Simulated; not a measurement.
**CuI: stress in a strained cell**

Aim: deform CuI (equal xy, yz and zx engineering shear strains of -1 %) and compute stress, forces and field gradients with LAPW, PAW and all-electron datasets made for the crystal.

Computed with an electronic-structure code (DFT LDA, scalar-relativistic, unless a step's input says otherwise).

1 further run of the same task is left out (it didn't finish). Runs told in other sessions of the task aren't counted.

## (1) The system as given

Symmetry: P6_3mc, No. 186, hexagonal system. Conventional cell: a = 4.310 Å, b = 4.310 Å, c = 7.090 Å, α = 90.00°, β = 90.00°, γ = 120.00°. Cu (site symmetry 3m) is surrounded by 4 I at 2.62 to 2.73 Å. Around I (site symmetry 3m) lie 4 Cu at 2.62 to 2.73 Å.

Structure file:

```xyz
4
Lattice="4.3100 0.0000 0.0000 -2.1550 3.7326 0.0000 0.0000 0.0000 7.0900" Properties=species:S:1:pos:R:3 pbc="T T T"
Cu    0.0000    2.4884    0.0000
Cu    2.1550    1.2442    3.5450
I     0.0000    2.4884    2.7297
I     2.1550    1.2442    6.2747
```

Atoms are numbered in the order of the input: Cu1, Cu2, I3, I4.

## (2) The deformed structure

Space group P6_3mc before, P1 after.

## (3) LAPW, all electrons

Contents of input.yaml:

```yaml
crystal:
  lattice:
    - [4.3100002207, -0.0215500011, -0.0215500011]
    - [-2.1736629588, 3.743344682, -0.0078878479]
    - [-0.03545, -0.03545, 7.09]
  atoms:
    - { symbol: Cu, position: [0.3333333333, 0.6666666667, 0.0] }
    - { symbol: Cu, position: [0.6666666667, 0.3333333333, 0.5] }
    - { symbol: I, position: [0.3333333333, 0.6666666667, 0.385] }
    - { symbol: I, position: [0.6666666667, 0.3333333333, 0.885] }
kpoints:
  mp_grid: { grid: [10, 10, 5] }
  band_path:
    path:
      - [0.0, 0.0, 0.0]
      - [0.0, 0.0, 0.5]
      - [-0.5, 0.5, 0.0]
      - [0.0, 0.0, 0.0]
      - [0.0, -0.5, 0.0]
      - [-0.5, 0.0, 0.5]
      - [0.0, 0.0, 0.0]
      - [-0.5, 0.0, 0.0]
      - [0.0, -0.5, 0.5]
    npoints: 5
scf:
  occupations: { method: fermi_dirac, width: 0.05 }
hamiltonian:
  xc: lda
  pseudopotentials: { kind: all_electron, lapw: { basis_error: 0.0005 } }
output:
  forces: true
  stress: true
  eigenvalues: true
```

Command:

```sh
dft run input.yaml --threads 1 --pin off --max-ram 4096MiB --backend cpu --events-out ev --progress --plain --runs-dir out
```

The log of the run, shortened:

```text
LAPW: plane waves up to 9.069 Å⁻¹, error target 5.0e-4 eV per atom; small_component_spin mean_spin; Cu in spheres of 1.285 Å, 19 of its electrons in bands, Dirac shells []; I in spheres of 1.313 Å, 25 of its electrons in bands, Dirac shells []
[...]
Pseudopotentials: kind: all_electron
Pseudopotential: Cu, LAPW, valence charge 19, Koelling and Harmon's equation, gaussian nucleus
Pseudopotential: I, LAPW, valence charge 25, Koelling and Harmon's equation, gaussian nucleus
Functional definition: SPW92
[...]
Crystal: 4 atoms, lattice volume = 114.051 Å³
Basis set: ecut = 313.3876056846989 eV, 1427 PW (Γ), exchange–correlation at level 2
Bands: 53, of which v1, the nominal top of the filled ones, is band 44 counted from 1 (43 counted from 0)
Symmetry: 1 space group operations
Space group: P1 (ITA 1), of the structure as read, at distance tolerance 4.8e-5 Å
k-points: 252 of 500 (time reversal used)
[...]
SCF iter   1: F=—  HF=-476900.555294 eV  |F-HF|=—  |Δ(HF+E_count)|=         —  Δρ=1.68e-2  dr2=2.80e-1  ethr=3.16e-4  ⟨swp⟩=2.9  Hψ=89571  notcnv=0
[...]
the basis was enlarged: its passes take 255.5 KiB over the memory plan, 1 of 1 planned eigensolver slots
[...]
SCF iter  11: F=-476900.059122 eV  HF=-476900.059122 eV  |F-HF|=2.81e-8  |Δ(HF+E_count)|=   4.15e-8  Δρ=1.71e-6  dr2=4.73e-9  ethr=2.40e-10  ⟨swp⟩=3.0  Hψ=38953  notcnv=0
[...]
NSCF: frozen V_eff on 41 k-points
SCF converged after 11 iterations
Free energy (F): -476900.059122 eV
[...]
E sigma→0 (E₀):  -476900.059122 eV
Entropy (-TS):   -0.000001 eV (-0.000 meV/atom)
Fermi energy:    9.074250 eV
[...]
--- Forces (eV/Å), atoms counted from 1 ---
  atom   1  Cu     0.03197054     0.01342402     0.10919374
  atom   2  Cu    -0.00616013     0.01230628     0.10832727
  atom   3  I      0.01552557    -0.01228361    -0.10769334
  atom   4  I     -0.04133515    -0.01344597    -0.10982979
[...]
--- Stress (GPa, compression-positive) ---
       -4.804687       0.252734       0.162962
        0.252734      -4.806416       0.162872
        0.162962       0.162872      -5.263655
  P = ⅓ Tr σ = -4.9583 GPa (-49.583 kbar)
--- Band table (eV; the first three rows and the last of 252) ---
[...]
```

Run time: 22 min. Hardware: 1 thread of Arm Neoverse V1, shared host; peak memory 2.6 GiB.

In short: pressure -4.96 GPa; gap 0.91 eV, direct at Γ; largest force 0.118 eV/Å.

## (4) Frozen-core PAW

Contents of input.yaml:

```yaml
crystal:
  lattice:
    - [4.3100002207, -0.0215500011, -0.0215500011]
    - [-2.1736629588, 3.743344682, -0.0078878479]
    - [-0.03545, -0.03545, 7.09]
  atoms:
    - { symbol: Cu, position: [0.3333333333, 0.6666666667, 0.0] }
    - { symbol: Cu, position: [0.6666666667, 0.3333333333, 0.5] }
    - { symbol: I, position: [0.3333333333, 0.6666666667, 0.385] }
    - { symbol: I, position: [0.6666666667, 0.3333333333, 0.885] }
kpoints:
  mp_grid: { grid: [10, 10, 5] }
scf:
  occupations: { method: fermi_dirac, width: 0.05 }
hamiltonian:
  xc: lda
  pseudopotentials: { kind: paw }
output:
  forces: true
  stress: true
  eigenvalues: true
  efg: { contact_densities: true }
```

Command:

```sh
dft run input.yaml --threads 1 --pin off --max-ram 4096MiB --backend cpu --events-out ev --progress --plain --runs-dir out
```

The log of the run, shortened:

```text
I: output.efg is read without spin–orbit coupling, which moves field gradients at and beside such atoms by some per cent and up to a factor of two; PAW files take it under magnetization.noncollinear and magnetization.spin_orbit
[...]
Pseudopotentials: kind: paw
Pseudopotential: Cu, paw, valence charge 19, recommended cutoff 420 eV (normal)
Pseudopotential: I, paw, valence charge 17, recommended cutoff 420 eV (normal)
Functional definition: SPW92
[...]
Crystal: 4 atoms, lattice volume = 114.051 Å³
Basis set: ecut = 420 eV, 2231 PW (Γ)
Bands: 44, of which v1, the nominal top of the filled ones, is band 36 counted from 1 (35 counted from 0)
Symmetry: 1 space group operations
Space group: P1 (ITA 1), of the structure as read, at distance tolerance 4.8e-5 Å
k-points: 252 of 500 (time reversal used)
[...]
--- Stress (GPa, compression-positive) ---
       -4.810784       0.253109       0.163213
        0.253109      -4.812564       0.163084
        0.163213       0.163084      -5.270851
  P = ⅓ Tr σ = -4.9647 GPa (-49.647 kbar)
--- PAW observables at the nuclei: V_zz in 10²¹ V/m², potentials from the cell's mean, atoms counted from 1 ---
  atom   1  Cu V_zz =    +0.753841   η = 0.4751   by run symmetry: allowed
            electrostatic potential = -3754.602199 V   contact ρ = 146762.089211 e/Å³
  atom   2  Cu V_zz =    +0.756185   η = 0.2200   by run symmetry: allowed
            electrostatic potential = -3754.600326 V   contact ρ = 146762.078843 e/Å³
  atom   3  I  V_zz =    -3.114580   η = 0.3055   by run symmetry: allowed
            electrostatic potential = -8887.198463 V   contact ρ = 1597649.191524 e/Å³
  atom   4  I  V_zz =    -2.990716   η = 0.1934   by run symmetry: allowed
            electrostatic potential = -8887.198319 V   contact ρ = 1597649.184499 e/Å³
--- Band table (eV; the first three rows and the last of 252) ---
[...]
```

It took 2.6 min on 1 thread of Arm Neoverse V1, shared host; peak memory 0.98 GiB.

This run gives: pressure -4.96 GPa; gap on the k mesh 0.91 eV; largest force 0.118 eV/Å; Vzz Cu1 0.75 (η = 0.48), Cu2 0.76 (η = 0.22), I3 -3.11 (η = 0.31), I4 -2.99 (η = 0.19) (10²¹ V/m²).

## (5) All-electron PAW on datasets made for the crystal

Edit input.yaml of step 4 so:

```diff
@@ -16,3 +16,3 @@
   xc: lda
-  pseudopotentials: { kind: paw }
+  pseudopotentials: { kind: all_electron, datasets: crystal }
 output:
```

Command:

```sh
dft run input.yaml --threads 1 --pin off --max-ram 4096MiB --backend cpu --events-out ev --progress --plain --runs-dir out
```

The log of the run:

```text
hamiltonian.pseudopotentials.datasets: crystal makes datasets for this crystal and solves the spheres of its atoms anew in each pass: cutoff 220.0 eV, the density's 1100.0 eV; for an error of 0.50 meV an atom under PBE, 2.0 meV for the cell; an energy difference from a run of another recipe may be off by several times the error for the cell, under r2SCAN by more, where some 0.1 meV an atom stays at smaller errors; Cu in spheres of 1.376 Å, 11 of its electrons in bands, 8 on its site; I in spheres of 1.217 Å, 7 of its electrons in bands, 10 on its site; only band paths and densities of states list, in semicore columns, the levels of the semicore shells that are solved separately: 3s of Cu, 3p of Cu, 4d of I
I: output.efg is read without spin–orbit coupling, which moves field gradients at and beside such atoms by some per cent and up to a factor of two; PAW files take it under magnetization.noncollinear and magnetization.spin_orbit
Engine: dft
Pseudopotentials: kind: all_electron
Pseudopotential: Cu, paw, valence charge 19, recommended cutoff 220 eV (normal), Koelling and Harmon's equation, gaussian nucleus
Pseudopotential: I, paw, valence charge 17, recommended cutoff 220 eV (normal), Koelling and Harmon's equation, gaussian nucleus
Functional definition: SPW92
  exchange = slater_x
  correlation = pw_c
Crystal: 4 atoms, lattice volume = 114.051 Å³
Basis set: ecut = 220 eV, 843 PW (Γ)
Bands: 22, of which v1, the nominal top of the filled ones, is band 18 counted from 1 (17 counted from 0)
Symmetry: 1 space group operations
Space group: P1 (ITA 1), of the structure as read, at distance tolerance 4.8e-5 Å
k-points: 252 of 500 (time reversal used)
Non-local potential: Cu, projectors of the file, l = 0: 1, l = 1: 1, l = 2: 2
Non-local potential: I, projectors of the file, l = 0: 1, l = 1: 1
PAW form: soft (Blöchl's): semilocal exchange-correlation on the pseudo side does not see the compensation charge
PAW one-centre angular grid: Cu, 590 points (default); XC on its mesh's 1925 points in the sphere
PAW one-centre angular grid: I, 110 points (default); XC on its mesh's 1817 points in the sphere
Initial density: superposition of atomic densities (neutral atoms: chi_scale 0, normalization atom)
Initial wavefunctions: pseudopotential atomic-orbital guess
Functional: x = slater, c = lda
iter 1 solved again at ethr=9.52e-3 eV; its pass at ethr=1.00e-1 eV (dr2=3.43e0 eV) is discarded
SCF iter   1: F=—  HF=-476900.680119 eV  |F-HF|=—  |Δ(HF+E_count)|=         —  Δρ=4.25e-2  dr2=1.98e0  ethr=9.52e-3  ⟨swp⟩=4.4  Hψ=33497  notcnv=0
preconditioner: auto → Resta (q_TF=auto, 2.251 Å⁻¹)  ε∞=10.1  [insulator: Δε(μ)=0.192 eV  Ē_g=6.928 eV  σ=0.050 eV  W_gap=0.67  n_scr=22 (ndim 8)  ℏωp=20.9 eV  f_vac=0.025  D(μ)=0.04/eV (n_scr^D=0)  ε∞_Penn≈10.1]
SCF iter   2: F=—  HF=-476900.647319 eV  |F-HF|=—  |Δ(HF+E_count)|=   3.28e-2  Δρ=1.68e-2  dr2=3.75e-1  ethr=5.50e-3  ⟨swp⟩=4.0  Hψ=16534  notcnv=0  defer=6
SCF iter   3: F=—  HF=-476900.119520 eV  |F-HF|=—  |Δ(HF+E_count)|=   5.28e-1  Δρ=1.30e-2  dr2=1.75e-1  ethr=1.04e-3  ⟨swp⟩=4.2  Hψ=17429  notcnv=0  defer=17
iter 4 solved again at ethr=2.50e-5 eV; its pass at ethr=4.86e-4 eV (dr2=9.00e-3 eV) is discarded
SCF iter   4: F=—  HF=-476900.058090 eV  |F-HF|=—  |Δ(HF+E_count)|=   6.14e-2  Δρ=2.68e-3  dr2=8.16e-3  ethr=2.50e-5  ⟨swp⟩=3.0  Hψ=25558  notcnv=0  defer=12
eigensolver tolerance schedule: the retry pair's looser diagonalisation over-reported the residual by 0.10 of it (diagonalisation noise at 0.11 of the residual, at the tolerance the schedule requests for it); recorded, not acted on — ethr = c·dr2/N_el stays at c = 1.0e-1
SCF iter   5: F=—  HF=-476900.058123 eV  |F-HF|=—  |Δ(HF+E_count)|=   3.34e-5  Δρ=1.19e-3  dr2=1.88e-3  ethr=2.27e-5  ⟨swp⟩=3.0  Hψ=11067  notcnv=0  defer=9
SCF iter   6: F=—  HF=-476900.059958 eV  |F-HF|=—  |Δ(HF+E_count)|=   1.83e-3  Δρ=6.57e-4  dr2=7.09e-4  ethr=5.23e-6  ⟨swp⟩=3.1  Hψ=14667  notcnv=0  defer=15
SCF iter   7: F=—  HF=-476900.059889 eV  |F-HF|=—  |Δ(HF+E_count)|=   6.94e-5  Δρ=2.41e-4  dr2=1.29e-4  ethr=1.97e-6  ⟨swp⟩=2.6  Hψ=10431  notcnv=0  defer=8
SCF iter   8: F=—  HF=-476900.059871 eV  |F-HF|=—  |Δ(HF+E_count)|=   1.75e-5  Δρ=8.38e-5  dr2=2.05e-5  ethr=3.59e-7  ⟨swp⟩=3.0  Hψ=11772  notcnv=0  defer=8
SCF iter   9: F=—  HF=-476900.059889 eV  |F-HF|=—  |Δ(HF+E_count)|=   1.77e-5  Δρ=1.36e-4  dr2=2.26e-5  ethr=5.69e-8  ⟨swp⟩=4.0  Hψ=15899  notcnv=0  defer=4  recentre
SCF iter  10: F=—  HF=-476900.059879 eV  |F-HF|=—  |Δ(HF+E_count)|=   1.02e-5  Δρ=6.67e-5  dr2=5.10e-6  ethr=5.69e-8  ⟨swp⟩=3.1  Hψ=12784  notcnv=0  defer=2
SCF iter  11: F=—  HF=-476900.059878 eV  |F-HF|=—  |Δ(HF+E_count)|=   7.15e-7  Δρ=1.01e-5  dr2=2.08e-7  ethr=1.42e-8  ⟨swp⟩=3.0  Hψ=12618  notcnv=0  defer=2
SCF iter  12: F=-476900.059878 eV  HF=-476900.059878 eV  |F-HF|=1.80e-8  |Δ(HF+E_count)|=   6.04e-8  Δρ=3.48e-6  dr2=2.69e-8  ethr=5.79e-10  ⟨swp⟩=2.9  Hψ=10702  notcnv=0  defer=1
SCF 1 converged in 12 iterations: F = -476900.059867 eV  dr2 = 2.69e-8
  Residual-converged pass: ⟨swp⟩=4.0  Hψ=18481  notcnv=0  max |occ|·‖R‖ = 6.6e-6 eV (tolerance 6.7e-6 eV)  dr2=2.62e-8  dr2_onsite=2.02e-8  max |Δocc| = 2.9e-12
SCF converged after 12 iterations
Free energy (F): -476900.059867 eV
Harris-Foulkes:  -476900.059867 eV  (|F-HF|=1.80e-8)
Internal energy: -476900.059866 eV  (E = F + TS)
E sigma→0 (E₀):  -476900.059867 eV
Entropy (-TS):   -0.000001 eV (-0.000 meV/atom)
Past the cutoff: the bands carry plane waves up to 1.75 times it, of which those up to 1.5 times it add -0.000472 eV an atom, each by itself; the spheres take 0.000555 eV an atom off the energy for waves past 1.75 times it
By the cutoff:   a pressure is off by up to 0.008 GPa (1.2 times the spheres' own share and the shells' term, over an atom's volume, and 0.004 GPa: a bound that held against runs at twice the plane waves)
Past the cutoffs: a stress includes 0.0038 GPa for waves and charges beyond them, in addition to the slope of what the spheres take
In the spheres:  the bands' charges fall short by 1.8e-6 e at most (sound up to 1e-3), those of shells solved beside the bands by 3.7e-7 e (sound up to 5e-4)
Fermi energy:    9.074151 eV
--- Per-component energies (eV) ---
  The terms above E_closure are by the made datasets' own strengths, without shells solved beside the bands.
--- Forces (eV/Å), atoms counted from 1 ---
  atom   1  Cu     0.03203449     0.01345822     0.10926145
  atom   2  Cu    -0.00616632     0.01233410     0.10837277
  atom   3  I      0.01553221    -0.01231149    -0.10773009
  atom   4  I     -0.04139688    -0.01347875    -0.10989839
  max |Σ_I F_I| component: 5.74e-6 eV/Å
--- Stress (GPa, compression-positive) ---
       -4.805961       0.252794       0.162978
        0.252794      -4.807711       0.162883
        0.162978       0.162883      -5.265530
  P = ⅓ Tr σ = -4.9597 GPa (-49.597 kbar)
  It holds what live shells' own plane waves past their cutoff add
--- PAW observables at the nuclei: V_zz in 10²¹ V/m², potentials from the cell's mean, atoms counted from 1 ---
  atom   1  Cu V_zz =    +0.737419   η = 0.4830   by run symmetry: allowed
            electrostatic potential = -3751.567141 V   contact ρ = 146831.286452 e/Å³
  atom   2  Cu V_zz =    +0.739257   η = 0.2224   by run symmetry: allowed
            electrostatic potential = -3751.567983 V   contact ρ = 146831.275113 e/Å³
  atom   3  I  V_zz =    -3.139606   η = 0.3052   by run symmetry: allowed
            electrostatic potential = -8882.902261 V   contact ρ = 1597419.366250 e/Å³
  atom   4  I  V_zz =    -3.015195   η = 0.1920   by run symmetry: allowed
            electrostatic potential = -8882.902010 V   contact ρ = 1597419.357700 e/Å³
--- Band table (eV; the first three rows and the last of 252) ---
  k-point 0: bands = ["-5.3820", "-4.8820", "3.2157", "4.9299", "4.9381", "4.9777", "4.9820", "5.1539", "6.6775", "6.6819", "6.7842", "6.7847", "6.8411", "7.9513", "7.9723", "8.4070", "8.5588", "8.5809", "9.4929", "10.3533"]
  k-point 1: bands = ["-5.3388", "-4.9351", "3.3808", "4.9293", "4.9371", "4.9465", "4.9728", "4.9789", "6.6907", "6.6946", "6.7776", "6.7783", "6.9203", "7.9867", "8.0033", "8.0238", "8.4933", "8.5155", "10.0608", "10.4216"]
  k-point 2: bands = ["-5.2218", "-5.0681", "3.8279", "4.4203", "4.9370", "4.9419", "4.9637", "4.9689", "6.7223", "6.7250", "6.7563", "6.7579", "7.1446", "7.4964", "8.1422", "8.1639", "8.3298", "8.3519", "10.5928", "10.6252"]
  k-point 251: bands = ["-4.8067", "-4.7517", "3.0616", "3.1736", "4.8782", "4.9344", "4.9815", "5.0579", "6.7283", "6.7496", "6.7517", "6.7723", "6.7874", "6.7951", "7.2858", "7.3477", "7.5395", "7.5766", "10.8825", "11.2176"]
```

Run time: 3.5 min. Hardware: 1 thread of Arm Neoverse V1, shared host; peak memory 1.9 GiB.

Read from it: pressure -4.96 GPa; gap on the k mesh 0.91 eV; largest force 0.118 eV/Å; Vzz Cu1 0.74 (η = 0.48), Cu2 0.74 (η = 0.22), I3 -3.14 (η = 0.31), I4 -3.02 (η = 0.19) (10²¹ V/m²).

## (6) Stress and forces compared

Stress (GPa, compression positive):

```tsv
method	xx	yy	zz	yz	xz	xy
LAPW	-4.80	-4.81	-5.26	0.16	0.16	0.25
PAW	-4.81	-4.81	-5.27	0.16	0.16	0.25
crystal datasets	-4.81	-4.81	-5.27	0.16	0.16	0.25
```

Forces (eV/Å):

```tsv
atom	LAPW x	LAPW y	LAPW z	PAW x	PAW y	PAW z	crystal datasets x	crystal datasets y	crystal datasets z
Cu1	0.032	0.013	0.109	0.032	0.013	0.109	0.032	0.013	0.109
Cu2	-0.006	0.012	0.108	-0.006	0.012	0.108	-0.006	0.012	0.108
I3	0.016	-0.012	-0.108	0.016	-0.012	-0.108	0.016	-0.012	-0.108
I4	-0.041	-0.013	-0.110	-0.041	-0.013	-0.110	-0.041	-0.013	-0.110
```

```
          method  pressure (GPa)  gap on the k mesh (eV)  largest force (eV/Å)  Vzz Cu1 (10²¹ V/m²)  Vzz Cu2 (10²¹ V/m²)  Vzz I3 (10²¹ V/m²)  SCF cycles, by the record's count
            LAPW           -4.96                    0.91                 0.118                    –                    –                   –                                 11
             PAW           -4.96                    0.91                 0.118                 0.75                 0.76               -3.11                                  9
crystal datasets           -4.96                    0.91                 0.118                 0.74                 0.74               -3.14                                 12
```

## (7) What came out

| quantity | value |
| --- | --- |
| pressure | LAPW -4.96, PAW -4.96, crystal datasets -4.96 GPa |
| largest shear or deviatoric stress (LAPW) | 0.31 GPa |

In words: The largest part of the stress beyond the pressure is 0.31 GPa in size, in the zz component; the atoms are carried along and not relaxed. No run of the undeformed cell stands beside it, so pressure and stress hold what the given cell had before the change, as far as its symmetry allows. PAW: stress within 0.01 GPa of LAPW, forces within 1 meV/Å. Crystal datasets: stress within 0.01 GPa of LAPW, forces within 1 meV/Å. Spin-orbit coupling is left out, though the cell holds I; in elements this heavy it can shift bands and gaps by tenths of an eV.
